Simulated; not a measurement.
# NaCl: stress in a strained cell

NaCl is deformed so: zz strain of -1 %. What stress and forces result, by LAPW, PAW and all-electron datasets made for the crystal?

Program: an electronic-structure code. Level of theory: DFT PBEsol, scalar-relativistic. These are calculated values, not measurements.

## 1. The system as given

The structure is cubic, space group Pm-3m (No. 221). Conventional cell: a = 2.860 Å, b = 2.860 Å, c = 2.860 Å, α = 90.00°, β = 90.00°, γ = 90.00°. Na (site symmetry m-3m) is surrounded by 8 Cl at 2.48 Å. Around Cl (site symmetry m-3m) lie 8 Na at 2.48 Å.

Structure file:

```cif
data_structure
_symmetry_space_group_name_H-M 'Pm-3m'
_symmetry_Int_Tables_number 221
_cell_length_a 2.8600
_cell_length_b 2.8600
_cell_length_c 2.8600
_cell_angle_alpha 90.000
_cell_angle_beta 90.000
_cell_angle_gamma 90.000
_cell_volume 23.39
loop_
_atom_site_label
_atom_site_type_symbol
_atom_site_symmetry_multiplicity
_atom_site_Wyckoff_symbol
_atom_site_fract_x
_atom_site_fract_y
_atom_site_fract_z
_atom_site_occupancy
Na1 Na 1 a 0.00000 0.00000 0.00000 1
Cl1 Cl 1 b 0.50000 0.50000 0.50000 1
```

The file gives the conventional cell by its symmetry; the runs use the cell typed in the input.

Atoms are numbered in the order of the input: Na1, Cl2.

## 2. The deformed structure

Space group Pm-3m before, P4/mmm after.

## 3. LAPW, all electrons

input.yaml

```yaml
crystal:
  lattice:
    - [2.86, 0.0, 0.0]
    - [0.0, 2.86, 0.0]
    - [0.0, 0.0, 2.8314]
  atoms:
    - { symbol: Na, position: [0.0, 0.0, 0.0] }
    - { symbol: Cl, position: [0.5, 0.5, 0.5] }
kpoints:
  mp_grid: { grid: [9, 9, 9] }
  band_path:
    path:
      - [0.0, 0.0, 0.0]
      - [0.0, 0.5, 0.0]
      - [0.5, 0.5, 0.0]
      - [0.0, 0.0, 0.0]
      - [0.0, 0.0, 0.5]
      - [0.0, 0.5, 0.5]
      - [0.5, 0.5, 0.5]
      - [0.0, 0.0, 0.5]
      - [0.0, 0.5, 0.0]
    npoints: 5
scf:
  occupations: { method: fermi_dirac, width: 0.03 }
hamiltonian:
  xc: pbesol
  pseudopotentials: { kind: all_electron, lapw: { basis_error: 0.0005 } }
output:
  forces: true
  stress: true
  eigenvalues: true
```

Command:

```console
dft run input.yaml --threads 1 --pin off --max-ram 3072MiB --backend cpu --events-out ev --progress --plain --runs-dir out
```

Output (excerpt; [...] marks lines left out):

```text
LAPW: plane waves up to 7.916 Å⁻¹, error target 5.0e-4 eV per atom; small_component_spin mean_spin; Na in spheres of 1.256 Å, 9 of its electrons in bands, Dirac shells []; Cl in spheres of 1.213 Å, 15 of its electrons in bands, Dirac shells []
[...]
Pseudopotentials: kind: all_electron
Pseudopotential: Na, LAPW, valence charge 9, Koelling and Harmon's equation, gaussian nucleus
Pseudopotential: Cl, LAPW, valence charge 15, Koelling and Harmon's equation, gaussian nucleus
Functional definition: PBEsol
[...]
Crystal: 2 atoms, lattice volume = 23.160 Å³
Basis set: ecut = 238.73987114355947 eV, 179 PW (Γ), exchange–correlation at level 2
Bands: 16, of which v1, the nominal top of the filled ones, is band 12 counted from 1 (11 counted from 0)
Symmetry: 16 space group operations
Space group: P4/mmm (ITA 123), of the structure as read, at distance tolerance 2.9e-5 Å
k-points: 75 of 729
[...]
SCF iter   1: F=—  HF=-16950.495328 eV  |F-HF|=—  |Δ(HF+E_count)|=         —  Δρ=3.52e-2  dr2=4.22e-1  ethr=1.76e-3  ⟨swp⟩=2.1  Hψ=8200  notcnv=0
[...]
the basis was enlarged: its passes take 888.2 KiB over the memory plan, 1 of 1 planned eigensolver slots
[...]
SCF iter   6: F=-16950.214325 eV  HF=-16950.214325 eV  |F-HF|=3.39e-8  |Δ(HF+E_count)|=   1.50e-6  Δρ=1.25e-5  dr2=1.70e-8  ethr=3.54e-9  ⟨swp⟩=3.0  Hψ=3472  notcnv=0
[...]
NSCF: frozen V_eff on 41 k-points
SCF converged after 6 iterations
Free energy (F): -16950.214325 eV
[...]
E sigma→0 (E₀):  -16950.214325 eV
Fermi energy:    13.030452 eV
[...]
--- Forces (eV/Å), atoms counted from 1 ---
  atom   1  Na     0.00000000     0.00000000     0.00000000
  atom   2  Cl     0.00000000     0.00000000     0.00000000
[...]
--- Stress (GPa, compression-positive) ---
       61.045517       0.000000       0.000000
        0.000000      61.045517       0.000000
        0.000000       0.000000      63.708439
  P = ⅓ Tr σ = 61.9332 GPa (619.332 kbar)
--- Band table (eV; the first three rows and the last of 75) ---
  k-point 0: bands = ["-233.8127", "-172.9926", "-172.9926", "-172.9890", "-39.8379", "-11.8647", "-11.8647", "-11.8560", "-6.2407", "9.4691", "9.4691", "9.6530", "17.0872", "17.1954", "18.1256", "27.7041"]
[...]
```

Run time: 8.2 s. Hardware: 1 thread of Arm Neoverse V2, shared host; peak memory 0.29 GiB.

Read from it: pressure 61.93 GPa; gap 4.02 eV, direct at M.

## 4. Frozen-core PAW

input.yaml

```yaml
crystal:
  lattice:
    - [2.86, 0.0, 0.0]
    - [0.0, 2.86, 0.0]
    - [0.0, 0.0, 2.8314]
  atoms:
    - { symbol: Na, position: [0.0, 0.0, 0.0] }
    - { symbol: Cl, position: [0.5, 0.5, 0.5] }
kpoints:
  mp_grid: { grid: [9, 9, 9] }
scf:
  occupations: { method: fermi_dirac, width: 0.03 }
hamiltonian:
  xc: pbesol
  pseudopotentials: { kind: paw }
output:
  forces: true
  stress: true
  eigenvalues: true
  efg: { contact_densities: true }
  write_density: true
  write_potential: true
  elf: true
  volumetric_format: npy
```

Command:

```console
dft run input.yaml --threads 1 --pin off --max-ram 3072MiB --backend cpu --events-out ev --progress --plain --runs-dir out
```

Output (excerpt; [...] marks lines left out):

```text
[...]
Pseudopotentials: kind: paw
Pseudopotential: Na, paw, valence charge 9, recommended cutoff 420 eV (normal)
Pseudopotential: Cl, paw, valence charge 7, recommended cutoff 420 eV (normal)
[... 1 set-up line as earlier in the session ...]
[...]
Crystal: 2 atoms, lattice volume = 23.160 Å³
Basis set: ecut = 420 eV, 461 PW (Γ), exchange–correlation on 40×40×40 points (8 copies of the dense FFT grid, shifted against one another)
Bands: 12, of which v1, the nominal top of the filled ones, is band 8 counted from 1 (7 counted from 0)
[... 2 set-up lines as earlier in the session ...]
k-points: 75 of 729
[...]
SCF iter   1: F=—  HF=-2538.005394 eV  |F-HF|=—  |Δ(HF+E_count)|=         —  Δρ=6.02e-3  dr2=6.46e-3  ethr=1.77e-3  ⟨swp⟩=6.7  Hψ=5634  notcnv=0
[...]
Fermi energy:    12.655176 eV
[...]
--- Forces (eV/Å), atoms counted from 1 ---
  atom   1  Na     0.00000000     0.00000000     0.00000000
  atom   2  Cl     0.00000000     0.00000000     0.00000000
[...]
--- Stress (GPa, compression-positive) ---
       61.021942       0.000000       0.000000
        0.000000      61.021942       0.000000
        0.000000       0.000000      63.684215
  P = ⅓ Tr σ = 61.9094 GPa (619.094 kbar)
--- PAW observables at the nuclei: V_zz in 10²¹ V/m², potentials from the cell's mean, atoms counted from 1 ---
  atom   1  Na V_zz =    +0.065496   η = 0.0000   by run symmetry: allowed
            electrostatic potential = -983.001370 V   contact ρ = 5877.497303 e/Å³
  atom   2  Cl V_zz =    -0.594666   η = 0.0000   by run symmetry: allowed
            electrostatic potential = -1780.864343 V   contact ρ = 24015.259733 e/Å³
--- Band table (eV; the first three rows and the last of 75) ---
  k-point 0: bands = ["-40.1729", "-12.1954", "-12.1954", "-12.1868", "-6.6138", "9.0950", "9.0950", "9.2789", "16.7099", "16.8183", "17.7529", "27.3253"]
[...]
```

It took 2.3 s on 1 thread of Arm Neoverse V2, shared host; peak memory 0.31 GiB.

Read from it: pressure 61.91 GPa; gap on the k mesh 4.37 eV (an odd mesh misses the zone boundary); Vzz Na1 0.07 (η = 0.00), Cl2 -0.59 (η = 0.00) (10²¹ V/m²).

Density in a lattice plane of the grid's cell (edges 2.86 and 2.83 Å, at 0.000 of the third edge), which holds Na.

Ten even steps from ' ' (0.06 e/Å³) to '@' (20.75 e/Å³):
```
%%##**==::                              ::==**##
**++==--..                              ..--==++
----::..                                  ..::--
....                                          ..
                                                
                                                
                                                
                                                
                                                
                                                
                                                
                                                
                                                
                                                
                                                
....                                          ..
----::..                                  ..::--
**++==--..                              ..--==++
%%##**==::                              ::==**##
@@@@##++::..                          ..::++##@@
```
Columns run along the first of these edges and rows up along the second, over one cell in 24 and 20 even steps from the bottom left corner. Atoms in the plane (fractional): Na at (0.00, 0.00).

ELF in the same plane.

Values, 12 rows by 12 columns:
```
0.33 0.47 0.57 0.34 0.03 0.02 0.03 0.02 0.03 0.34 0.57 0.47
0.57 0.57 0.45 0.16 0.02 0.04 0.05 0.04 0.02 0.16 0.45 0.57
0.44 0.35 0.16 0.04 0.04 0.07 0.09 0.07 0.04 0.04 0.16 0.35
0.06 0.03 0.02 0.04 0.08 0.10 0.11 0.10 0.08 0.04 0.02 0.03
0.02 0.02 0.04 0.07 0.10 0.11 0.12 0.11 0.10 0.07 0.04 0.02
0.02 0.02 0.05 0.09 0.11 0.12 0.12 0.12 0.11 0.09 0.05 0.02
0.02 0.02 0.04 0.07 0.10 0.11 0.12 0.11 0.10 0.07 0.04 0.02
0.06 0.03 0.02 0.04 0.08 0.10 0.11 0.10 0.08 0.04 0.02 0.03
0.44 0.35 0.16 0.04 0.04 0.07 0.09 0.07 0.04 0.04 0.16 0.35
0.57 0.57 0.45 0.16 0.02 0.04 0.05 0.04 0.02 0.16 0.45 0.57
0.33 0.47 0.57 0.34 0.03 0.02 0.03 0.02 0.03 0.34 0.57 0.47
0.14 0.33 0.57 0.42 0.05 0.02 0.02 0.02 0.05 0.42 0.57 0.33
```
Columns run along the first of these edges and rows up along the second, over one cell in 12 and 12 even steps from the bottom left corner. Atoms in the plane (fractional): Na at (0.00, 0.00).

Both are smooth fields of the valence electrons: close to the nuclei they are not physical.

Outside the cores ELF peaks at 0.87 in the shell around Cl, 0.8 Å from Cl.

## 5. Datasets made for this crystal

Changes to input.yaml since step 4:

```diff
@@ -14,3 +14,3 @@
   xc: pbesol
-  pseudopotentials: { kind: paw }
+  pseudopotentials: { kind: all_electron, datasets: crystal }
 output:
@@ -20,5 +20 @@
   efg: { contact_densities: true }
-  write_density: true
-  write_potential: true
-  elf: true
-  volumetric_format: npy
```

Command:

```console
dft run input.yaml --threads 1 --pin off --max-ram 3072MiB --backend cpu --events-out ev --progress --plain --runs-dir out
```

Output (excerpt; [...] marks lines left out):

```text
[...]
[... 1 set-up line as earlier in the session ...]
Pseudopotential: Na, paw, valence charge 9, recommended cutoff 300 eV (normal), Koelling and Harmon's equation, gaussian nucleus
Pseudopotential: Cl, paw, valence charge 7, recommended cutoff 300 eV (normal), Koelling and Harmon's equation, gaussian nucleus
[... 1 set-up line as earlier in the session ...]
[...]
Crystal: 2 atoms, lattice volume = 23.160 Å³
Basis set: ecut = 300 eV, 255 PW (Γ), exchange–correlation on 36×36×32 points (8 copies of the dense FFT grid, shifted against one another)
Bands: 12, of which v1, the nominal top of the filled ones, is band 8 counted from 1 (7 counted from 0)
[... 2 set-up lines as earlier in the session ...]
k-points: 75 of 729
[...]
--- Forces (eV/Å), atoms counted from 1 ---
  atom   1  Na     0.00000000     0.00000000     0.00000000
  atom   2  Cl     0.00000000     0.00000000     0.00000000
[...]
--- Stress (GPa, compression-positive) ---
       61.046627       0.000000       0.000000
        0.000000      61.046627       0.000000
        0.000000       0.000000      63.709256
  P = ⅓ Tr σ = 61.9342 GPa (619.342 kbar)
--- PAW observables at the nuclei: V_zz in 10²¹ V/m², potentials from the cell's mean, atoms counted from 1 ---
  atom   1  Na V_zz =    +0.062991   η = 0.0000   by run symmetry: allowed
            electrostatic potential = -981.918444 V   contact ρ = 5880.280891 e/Å³
  atom   2  Cl V_zz =    -0.582211   η = -0.0000   by run symmetry: allowed
            electrostatic potential = -1779.172968 V   contact ρ = 24039.922307 e/Å³
--- Band table (eV; the first three rows and the last of 75) ---
  k-point 0: bands = ["-39.8377", "-11.8646", "-11.8646", "-11.8559", "-6.2406", "9.4692", "9.4692", "9.6530", "17.0872", "17.1955"]
[...]
```

Wall time 5.5 s (1 thread of Arm Neoverse V2, shared host); peak memory 0.41 GiB.

Read from it: pressure 61.93 GPa; gap on the k mesh 4.37 eV (an odd mesh misses the zone boundary); Vzz Na1 0.06 (η = 0.00), Cl2 -0.58 (η = 0.00) (10²¹ V/m²).

## 6. Side by side

Stress (GPa, compression positive):

```
          method     xx     yy     zz    yz    xz    xy
            LAPW  61.05  61.05  63.71  0.00  0.00  0.00
             PAW  61.02  61.02  63.68  0.00  0.00  0.00
crystal datasets  61.05  61.05  63.71  0.00  0.00  0.00
```

```
          method  pressure (GPa)  gap on the k mesh (eV)  Vzz Na1 (10²¹ V/m²)  Vzz Cl2 (10²¹ V/m²)  SCF cycles, all passes
            LAPW           61.93                    4.37                    –                    –                       6
             PAW           61.91                    4.37                 0.07                -0.59                       6
crystal datasets           61.93                    4.37                 0.06                -0.58                       7
```

## 7. What came out

```
                                 quantity                                              value
                                 pressure  LAPW 61.93, PAW 61.91, crystal datasets 61.93 GPa
largest shear or deviatoric stress (LAPW)                                           1.78 GPa
```

What this shows: The largest part of the stress beyond the pressure is 1.78 GPa in size, in the zz component; the atoms are carried along and not relaxed. No run of the undeformed cell stands beside it, so the pressure holds what the given cell had before the change. PAW: stress within 0.02 GPa of LAPW. Crystal datasets: stress within 0.01 GPa of LAPW.
